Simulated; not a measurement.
# AlGaH (doublet): correlated methods under varied settings

Aim: run AlGaH (doublet) at one geometry under a spread of methods and options, and see what each costs and gives.

Program: an electronic-structure code, Gaussian basis. Level of theory: the settings change from run to run. These are calculated values, not measurements.

27 further runs of the same task are left out: 3 for a known fault of the program, 11 that didn't finish, 13 set aside as unsound or not needed. Runs told in other sessions of the task aren't counted.

## 1. The geometry

The geometry is a PBE0/def2-TZVP stationary point (not a proven minimum) of the parent state, kept for this charge and spin. No spin-orbit coupling is included. The filled d shell of Ga may be among the frozen orbitals whatever the setting's name suggests.

3 atoms, charge 0, spin multiplicity 2.

Atoms are counted from 1 here; the program's logs count them from 0.

Bond lengths: Al1–Ga2 2.308 Å, Ga2–H3 1.559 Å. Angles: Al1–Ga2–H3 180.0°.

## 2. MP2 on UHF/cc-pVDZ

File in.yaml:

```yaml
crystal:
  periodic: [false, false, false]
  atoms:
    - {symbol: Al, position_ang: [0.000000, 0.000000, 2.058500]}
    - {symbol: Ga, position_ang: [0.000000, 0.000000, -0.249900]}
    - {symbol: H, position_ang: [0.000000, 0.000000, -1.808600]}
basis:
  gaussian: {orbitals: cc-pVDZ}
magnetization: {spin_polarized: true, initial_magnetization: 1}
correlation: {method: mp2, electrons: outside_noble_gas}
output: {forces: true}
```

On the command line:

```console
$ dft run in.yaml --threads 1 --pin off --events-out ev --progress --plain --max-ram 2393MiB
```

The program printed, shortened:

```text
Functional definition: HF
  name "HF"
  cite "Fock, Z. Phys. 61, 126 (1930) doi:10.1007/BF01340294"
  parent pbe
[...]
548 factors; integrals over basis functions are off by at most 1.0e-3 eV
[...]
mean field -58930.30844335 eV, -2165.6488908952 hartree, gradient 2.3e-6 eV, S^2 1.358222; 20 other end points of the search recorded, 0 dependent functions left out
19 core orbitals not correlated: weight in the atoms' cores, before any rotation towards them, 0.999 or more for the frozen orbitals, at most 0.001 for the correlated occupied ones
reference -58930.30844335 eV, -2165.6488908952 hartree; 4, 3 occupied and 27, 28 virtual orbitals, 548 factors
second order -2.19518907 eV of doubles, -0.00000000 eV of singles
[...]
WARN: the results are in doubt because the forces break the atoms' symmetry
Total energy: -58932.50363242 eV, -2165.7295626057 hartree
Atom 0 at     0.000000     0.000000     2.058500 Å, force    -0.017755    -0.000000     2.684283 eV/Å
Atom 1 at     0.000000     0.000000    -0.249900 Å, force     0.044051    -0.000000    -2.112937 eV/Å
Atom 2 at     0.000000     0.000000    -1.808600 Å, force    -0.026296     0.000000    -0.571346 eV/Å
Dipole moment:    -0.001232    -0.000000    -0.255012 e Å
In doubt: the forces break the atoms' symmetry
```

It took 5.5 s on 1 thread of Arm Neoverse V1, shared host.

From the report: ⟨S²⟩ of the determinant 1.358 (pure doublet: 0.75). The determinant of MP2 (⟨S²⟩ 1.36) is far from a pure spin state, so its energy mixes those of several spin states; that is harmless only where they are near-degenerate. The program marks this result as in doubt; its last lines say why.

## 3. HF (ROHF)/cc-pVDZ

in.yaml: that of step 2 with these lines changed.

```diff
@@ -8,4 +8,4 @@
   gaussian: {orbitals: cc-pVDZ}
-magnetization: {spin_polarized: true, initial_magnetization: 1}
-correlation: {method: mp2, electrons: outside_noble_gas}
-output: {forces: true}
+magnetization: {spin_polarized: false, initial_magnetization: 1}
+hamiltonian: {xc: hf}
+output: {forces: true, orbitals: {seedname: orbitals}}
```

Launched as before.

The program printed, shortened:

```text
Functional definition: HF
  name "HF"
  cite "Fock, Z. Phys. 61, 126 (1930) doi:10.1007/BF01340294"
  parent pbe
[...]
548 factors; integrals over basis functions are off by at most 1.0e-3 eV
[...]
mean field -58930.08159998 eV, -2165.6405545552 hartree, gradient 1.8e-5 eV, S^2 0.750000; 0 other end points of the search recorded, 0 dependent functions left out
[...]
reference -58930.08159998 eV, -2165.6405545552 hartree; 23, 22 occupied and 27, 28 virtual orbitals, 548 factors
Total energy: -58930.08159998 eV, -2165.6405545552 hartree
Atom 0 at     0.000000     0.000000     2.058500 Å, force     0.000000     0.000000     2.977923 eV/Å
Atom 1 at     0.000000     0.000000    -0.249900 Å, force    -0.000000     0.000000    -2.507469 eV/Å
Atom 2 at     0.000000     0.000000    -1.808600 Å, force     0.000000    -0.000000    -0.470454 eV/Å
Dipole moment:     0.000000     0.000000    -0.335146 e Å
```

It took 1.1 s on 1 thread of Arm Neoverse V1, shared host.

## 4. NEVPT4(SD)(7,7)/6-31G

in.yaml: that of step 3 with these lines changed.

```diff
@@ -7,5 +7,5 @@
 basis:
-  gaussian: {orbitals: cc-pVDZ}
+  gaussian: {orbitals: 6-31G}
 magnetization: {spin_polarized: false, initial_magnetization: 1}
-hamiltonian: {xc: hf}
-output: {forces: true, orbitals: {seedname: orbitals}}
+hamiltonian: {pseudopotentials: {relativity: none}}
+correlation: {method: fic_nevpt4_sd, electrons: outside_noble_gas, active_space: {window: {electrons: 7, orbitals: 7}}}
```

Same command.

The program printed, shortened:

```text
Functional definition: HF
  name "HF"
  cite "Fock, Z. Phys. 61, 126 (1930) doi:10.1007/BF01340294"
  parent pbe
[...]
420 factors; integrals over basis functions are off by at most 5.8e-4 eV
[...]
mean field -58921.19349114 eV, -2165.3139225801 hartree, gradient 2.6e-6 eV, S^2 0.750000; 13 other end points of the search recorded, 0 dependent functions left out
reference -58921.19349114 eV, -2165.3139225801 hartree; 23, 22 occupied and 21, 22 virtual orbitals, 420 factors
state -58922.30603663 eV, -2165.3548078726 hartree
state -58922.30603663 eV, -2165.3548078726 hartree; corrected -58923.30091168 eV, -2165.3913688564 hartree
Total energy: -58923.30091168 eV, -2165.3913688564 hartree
```

Run time: 9.5 s. Hardware: 1 thread of Arm Neoverse V1, shared host.

From the report: 296 determinants; active occupations 1.99, 1.97, 1.90, 1.00, 0.06, 0.04, 0.03.

## 5. CASSCF(3,2)/def2-SVP

File in.yaml:

```yaml
crystal:
  periodic: [false, false, false]
  atoms:
    - {symbol: Al, position_ang: [0.000000, 0.000000, 2.058500]}
    - {symbol: Ga, position_ang: [0.000000, 0.000000, -0.249900]}
    - {symbol: H, position_ang: [0.000000, 0.000000, -1.808600]}
basis:
  gaussian: {orbitals: def2-SVP}
magnetization: {spin_polarized: false, initial_magnetization: 1}
correlation: {active_space: {window: {electrons: 3, orbitals: 2}, states: [{multiplicity: 2, weights: [0.5, 1]}], root: 1}}
output: {forces: true}
```

Launched as before.

The program printed, shortened:

```text
Functional definition: HF
  name "HF"
  cite "Fock, Z. Phys. 61, 126 (1930) doi:10.1007/BF01340294"
  parent pbe
[...]
851 factors; integrals over basis functions are off by at most 1.5e-7 eV
[...]
mean field -58921.96574954 eV, -2165.3423025526 hartree, gradient 1.9e-6 eV, S^2 0.750000; 10 other end points of the search recorded, 0 dependent functions left out
reference -58921.96574954 eV, -2165.3423025526 hartree; 23, 22 occupied and 32, 33 virtual orbitals, 851 factors
state -58921.73760629 eV, -2165.3339184430 hartree
state -58920.61363936 eV, -2165.2926134201 hartree
[...]
Total energy: -58920.61363936 eV, -2165.2926134201 hartree
Atom 0 at     0.000000     0.000000     2.058500 Å, force     0.000000    -0.000000     0.152744 eV/Å
Atom 1 at     0.000000     0.000000    -0.249900 Å, force     0.000000     0.000000    -0.223528 eV/Å
Atom 2 at     0.000000     0.000000    -1.808600 Å, force    -0.000000    -0.000000     0.070784 eV/Å
Dipole moment:     0.000000     0.000000     0.085522 e Å
```

Run time: 5.5 s. Hardware: 1 thread of Arm Neoverse V1, shared host.

From the report: 2 determinants; active occupations (of the averaged states) 1.67, 1.33.

## 6. MRCISD+Q(relaxed)(1,3)/cc-pVDZ

File in.yaml:

```yaml
crystal:
  periodic: [false, false, false]
  atoms:
    - {symbol: Al, position_ang: [0.000000, 0.000000, 2.058500]}
    - {symbol: Ga, position_ang: [0.000000, 0.000000, -0.249900]}
    - {symbol: H, position_ang: [0.000000, 0.000000, -1.808600]}
basis:
  gaussian: {orbitals: cc-pVDZ}
magnetization: {spin_polarized: false, initial_magnetization: 1}
correlation: {method: fic_mrcisd_q_relaxed, electrons: outside_noble_gas, active_space: {window: {electrons: 1, orbitals: 3}}}
```

The command is unchanged.

The program printed, shortened:

```text
Functional definition: HF
  name "HF"
  cite "Fock, Z. Phys. 61, 126 (1930) doi:10.1007/BF01340294"
  parent pbe
[...]
548 factors; integrals over basis functions are off by at most 1.0e-3 eV
[...]
mean field -58930.08159998 eV, -2165.6405545551 hartree, gradient 1.5e-6 eV, S^2 0.750000; 7 other end points of the search recorded, 0 dependent functions left out
reference -58930.08159998 eV, -2165.6405545551 hartree; 23, 22 occupied and 27, 28 virtual orbitals, 548 factors
state -58930.08159998 eV, -2165.6405545552 hartree
contracted CI cycle   1: correlation 0.00000000 eV, 0.0000000000 hartree, residual 1.06e1 eV
contracted CI cycle   2: correlation -3.04918372 eV, -0.1120554347 hartree, residual 1.73e0 eV
contracted CI cycle   3: correlation -3.16251111 eV, -0.1162201397 hartree, residual 5.80e-1 eV
contracted CI cycle   4: correlation -3.17508635 eV, -0.1166822711 hartree, residual 2.26e-1 eV
contracted CI cycle   5: correlation -3.17697072 eV, -0.1167515204 hartree, residual 9.08e-2 eV
contracted CI cycle   6: correlation -3.17735952 eV, -0.1167658087 hartree, residual 5.40e-2 eV
contracted CI cycle   7: correlation -3.17747943 eV, -0.1167702155 hartree, residual 2.66e-2 eV
contracted CI cycle   8: correlation -3.17750095 eV, -0.1167710060 hartree, residual 9.41e-3 eV
contracted CI cycle   9: correlation -3.17750358 eV, -0.1167711027 hartree, residual 3.27e-3 eV
contracted CI cycle  10: correlation -3.17750393 eV, -0.1167711157 hartree, residual 1.23e-3 eV
contracted CI cycle  11: correlation -3.17750398 eV, -0.1167711174 hartree, residual 4.66e-4 eV
state -58930.08159998 eV, -2165.6405545552 hartree; corrected -58933.64329409 eV, -2165.7714443995 hartree
WARN: 2 active orbitals are nearly empty or full. The corrections depend on them more than the energy does, and are more stable in an active space without them
Total energy: -58933.64329409 eV, -2165.7714443995 hartree
```

Run time: 3.5 s. Hardware: 1 thread of Arm Neoverse V1, shared host.

From the report: 2 determinants; active occupations 1.00, 0.00, 0.00. The report marks this result as in doubt.

## 7. CASSCF(5,7)/cc-pVDZ

in.yaml: that of step 6 with these lines changed.

```diff
@@ -9,2 +9,2 @@
 magnetization: {spin_polarized: false, initial_magnetization: 1}
-correlation: {method: fic_mrcisd_q_relaxed, electrons: outside_noble_gas, active_space: {window: {electrons: 1, orbitals: 3}}}
+correlation: {active_space: {window: {electrons: 5, orbitals: 7}}}
```

The command is unchanged.

The program printed:

```text
Functional definition: HF
  name "HF"
  cite "Fock, Z. Phys. 61, 126 (1930) doi:10.1007/BF01340294"
  parent pbe
  exchange = exact_x
  correlation = 0
548 factors; integrals over basis functions are off by at most 1.0e-3 eV
mean field evaluation 1: about -58929.5226 eV, gradient 7.5e0 eV
mean field evaluation 2: about -58929.5254 eV, gradient 7.5e0 eV
mean field evaluation 4: about -58930.0642 eV, gradient 8.9e-1 eV
mean field evaluation 8: about -58930.0816 eV, gradient 1.2e-3 eV
mean field evaluation 16: about -58930.0816 eV, gradient 1.3e-6 eV
mean field evaluation 32: about -58929.0513 eV, gradient 4.3e0 eV
mean field -58930.08159998 eV, -2165.6405545551 hartree, gradient 1.5e-6 eV, S^2 0.750000; 7 other end points of the search recorded, 0 dependent functions left out
reference -58930.08159998 eV, -2165.6405545551 hartree; 23, 22 occupied and 27, 28 virtual orbitals, 548 factors
state -58931.43596747 eV, -2165.6903266427 hartree
Total energy: -58931.43596747 eV, -2165.6903266427 hartree
```

Wall time 4.6 s (1 thread of Arm Neoverse V1, shared host).

From the report: 735 determinants; active occupations 1.96, 1.87, 1.00, 0.08, 0.04, 0.03, 0.02.

## 8. CCSDT(Q)/B on UHF/cc-pVDZ

in.yaml: that of step 7 with these lines changed.

```diff
@@ -8,3 +8,4 @@
   gaussian: {orbitals: cc-pVDZ}
-magnetization: {spin_polarized: false, initial_magnetization: 1}
-correlation: {active_space: {window: {electrons: 5, orbitals: 7}}}
+magnetization: {spin_polarized: true, initial_magnetization: 1}
+correlation: {method: ccsdt_q_b, electrons: outside_noble_gas}
+scf: {lower_state_search: full}
```

Launched as before.

The program printed, shortened:

```text
Functional definition: HF
  name "HF"
  cite "Fock, Z. Phys. 61, 126 (1930) doi:10.1007/BF01340294"
  parent pbe
[...]
944 factors; integrals over basis functions are off by at most 2.3e-7 eV
[...]
mean field -58930.30850385 eV, -2165.6488931188 hartree, gradient 2.2e-6 eV, S^2 1.358230; 28 other end points of the search recorded, 0 dependent functions left out
determinant -58930.30850385 eV, -2165.6488931188 hartree, with singles and doubles -58933.41401919 eV, -2165.7630187025 hartree
determinant -58929.70574071 eV, -2165.6267419820 hartree, with singles and doubles -58932.72980029 eV, -2165.7378741217 hartree
determinant -58929.67397341 eV, -2165.6255745552 hartree, with singles and doubles -58932.70414226 eV, -2165.7369312065 hartree
determinant -58929.07415662 eV, -2165.6035316946 hartree, with singles and doubles -58932.21050076 eV, -2165.7187902159 hartree
determinant -58927.20748103 eV, -2165.5349326321 hartree, with singles and doubles -58930.36443649 eV, -2165.6509486053 hartree
determinant -58927.16242553 eV, -2165.5332768730 hartree, with singles and doubles -58930.27549351 eV, -2165.6476800111 hartree
determinant -58927.07919776 eV, -2165.5302183088 hartree, with singles and doubles -58930.41680754 eV, -2165.6528732061 hartree
determinant -58930.14598353 eV, -2165.6429206071 hartree, with singles and doubles -58933.48916523 eV, -2165.7657802684 hartree
19 core orbitals not correlated: weight in the atoms' cores, before any rotation towards them, 0.999 or more for the frozen orbitals, at most 0.001 for the correlated occupied ones
reference -58930.30850385 eV, -2165.6488931188 hartree; 4, 3 occupied and 27, 28 virtual orbitals, 944 factors
second order -2.19520790 eV of doubles, -0.00000000 eV of singles
cycle   1  -2.72303272 eV  change   -5.3e-1 eV  update   8.7e-2
[...]
cycle  39  -3.30990554 eV  change   -9.1e-8 eV  update   5.8e-7
perturbative correction -0.00671019 eV, -0.0002465949 hartree
Total energy: -58933.62511958 eV, -2165.7707764986 hartree
```

It took 33 s on 1 thread of Arm Neoverse V1, shared host.

From the report: ⟨S²⟩ of the determinant 1.358 (pure doublet: 0.75); correlation -3.3166 eV; T1 0.136; largest double amplitude 0.11. The determinant of CCSDT(Q)/B (⟨S²⟩ 1.36) is far from a pure spin state, so its energy mixes those of several spin states; high orders of coupled cluster remove much of that, low ones don't.

## 9. MRCISD+Q(relaxed)(1,4)/cc-pVDZ

File in.yaml:

```yaml
crystal:
  periodic: [false, false, false]
  atoms:
    - {symbol: Al, position_ang: [0.000000, 0.000000, 2.058500]}
    - {symbol: Ga, position_ang: [0.000000, 0.000000, -0.249900]}
    - {symbol: H, position_ang: [0.000000, 0.000000, -1.808600]}
basis:
  gaussian: {orbitals: cc-pVDZ, point_charges: [{charge: 1.00, position_ang: [4.983, 0.504, -0.098]}]}
magnetization: {spin_polarized: false, initial_magnetization: 1}
correlation: {method: fic_mrcisd_q_relaxed, electrons: outside_noble_gas, active_space: {window: {electrons: 1, orbitals: 4}}}
accuracy: high
```

Same command.

The program printed, shortened:

```text
Functional definition: HF
  name "HF"
  cite "Fock, Z. Phys. 61, 126 (1930) doi:10.1007/BF01340294"
  parent pbe
[...]
982 factors; integrals over basis functions are off by at most 4.4e-9 eV
[...]
mean field -58930.16566171 eV, -2165.6436437668 hartree, gradient 2.3e-8 eV, S^2 0.750000; 8 other end points of the search recorded, 0 dependent functions left out
reference -58930.16566171 eV, -2165.6436437668 hartree; 23, 22 occupied and 27, 28 virtual orbitals, 982 factors
state -58930.16566171 eV, -2165.6436437668 hartree
contracted CI cycle   1: correlation 0.00000000 eV, 0.0000000000 hartree, residual 1.06e1 eV
contracted CI cycle   2: correlation -3.03749942 eV, -0.1116260447 hartree, residual 1.78e0 eV
contracted CI cycle   3: correlation -3.16165740 eV, -0.1161887664 hartree, residual 6.44e-1 eV
contracted CI cycle   4: correlation -3.17787206 eV, -0.1167846441 hartree, residual 2.67e-1 eV
[...]
contracted CI cycle  12: correlation -3.18140699 eV, -0.1169145505 hartree, residual 2.52e-4 eV
contracted CI cycle  13: correlation -3.18140699 eV, -0.1169145505 hartree, residual 8.27e-5 eV
contracted CI cycle  14: correlation -3.18140699 eV, -0.1169145505 hartree, residual 2.84e-5 eV
contracted CI cycle  15: correlation -3.18140699 eV, -0.1169145505 hartree, residual 1.19e-5 eV
contracted CI cycle  16: correlation -3.18140699 eV, -0.1169145505 hartree, residual 5.13e-6 eV
contracted CI cycle  17: correlation -3.18140699 eV, -0.1169145505 hartree, residual 2.43e-6 eV
contracted CI cycle  18: correlation -3.18140699 eV, -0.1169145505 hartree, residual 1.11e-6 eV
contracted CI cycle  19: correlation -3.18140699 eV, -0.1169145505 hartree, residual 3.80e-7 eV
state -58930.16566171 eV, -2165.6436437668 hartree; corrected -58933.73320395 eV, -2165.7747485261 hartree
WARN: 3 active orbitals are nearly empty or full. The corrections depend on them more than the energy does, and are more stable in an active space without them
Total energy: -58933.73320395 eV, -2165.7747485261 hartree
```

It took 5 s on 1 thread of Arm Neoverse V1, shared host.

From the report: 4 determinants; active occupations 1.00, 0.00, 0.00, 0.00. The report marks this result as in doubt.

## 10. The runs in one table

Where basis and cores are those of an earlier UCCSDT(Q)/cc-pVDZ run (-58933.6253 eV), and the records show the same count of frozen orbitals and kind of state, the miss against it is given; a blank cell means that this couldn't be shown. † marks a result that the program doubts.

```csv
level,correlated,functions,energy (eV),from UCCSDT(Q) (meV),time
MP2 on UHF/cc-pVDZ †,outside noble gas,50,-58932.5036,1121.6,5.5 s
HF (ROHF)/cc-pVDZ,,50,-58930.0816,3543.7,1.1 s
"NEVPT4(SD)(7,7)/6-31G",outside noble gas,44,-58923.3009,,9.5 s
"CASSCF(3,2)/def2-SVP (excited root 1 of an average)",,55,-58920.6136,,5.5 s
"MRCISD+Q(relaxed)(1,3)/cc-pVDZ †",outside noble gas,50,-58933.6433,-18.0,3.5 s
"CASSCF(5,7)/cc-pVDZ",,50,-58931.4360,2189.3,4.6 s
CCSDT(Q)/B on UHF/cc-pVDZ,outside noble gas,50,-58933.6251,0.1,33 s
"MRCISD+Q(relaxed)(1,4)/cc-pVDZ (beside a point charge) †",outside noble gas,50,-58933.7332,,5 s
```

## 11. Outcome

| quantity | value |
| --- | --- |
| runs | 8 |
| quickest | HF (ROHF)/cc-pVDZ, 1.1 s |
| slowest | CCSDT(Q)/B on UHF/cc-pVDZ, 33 s |

What this shows: Total energies in different bases, with other cores or another treatment of relativity can't be set against each other. «valence» and «outside noble gas» are the program's key words; the logs give how many orbitals each freezes, and for Ga to Kr the 3d shell needn't follow the word's plain sense. CCSDT(Q)/B on UHF/cc-pVDZ took 30 times as long as HF (ROHF)/cc-pVDZ; the jobs differ in more than the method. Among the correlated runs with a miss given, it spans -18 to +1122 meV. Hartree-Fock, CASSCF and CASCI lack dynamic correlation by design.
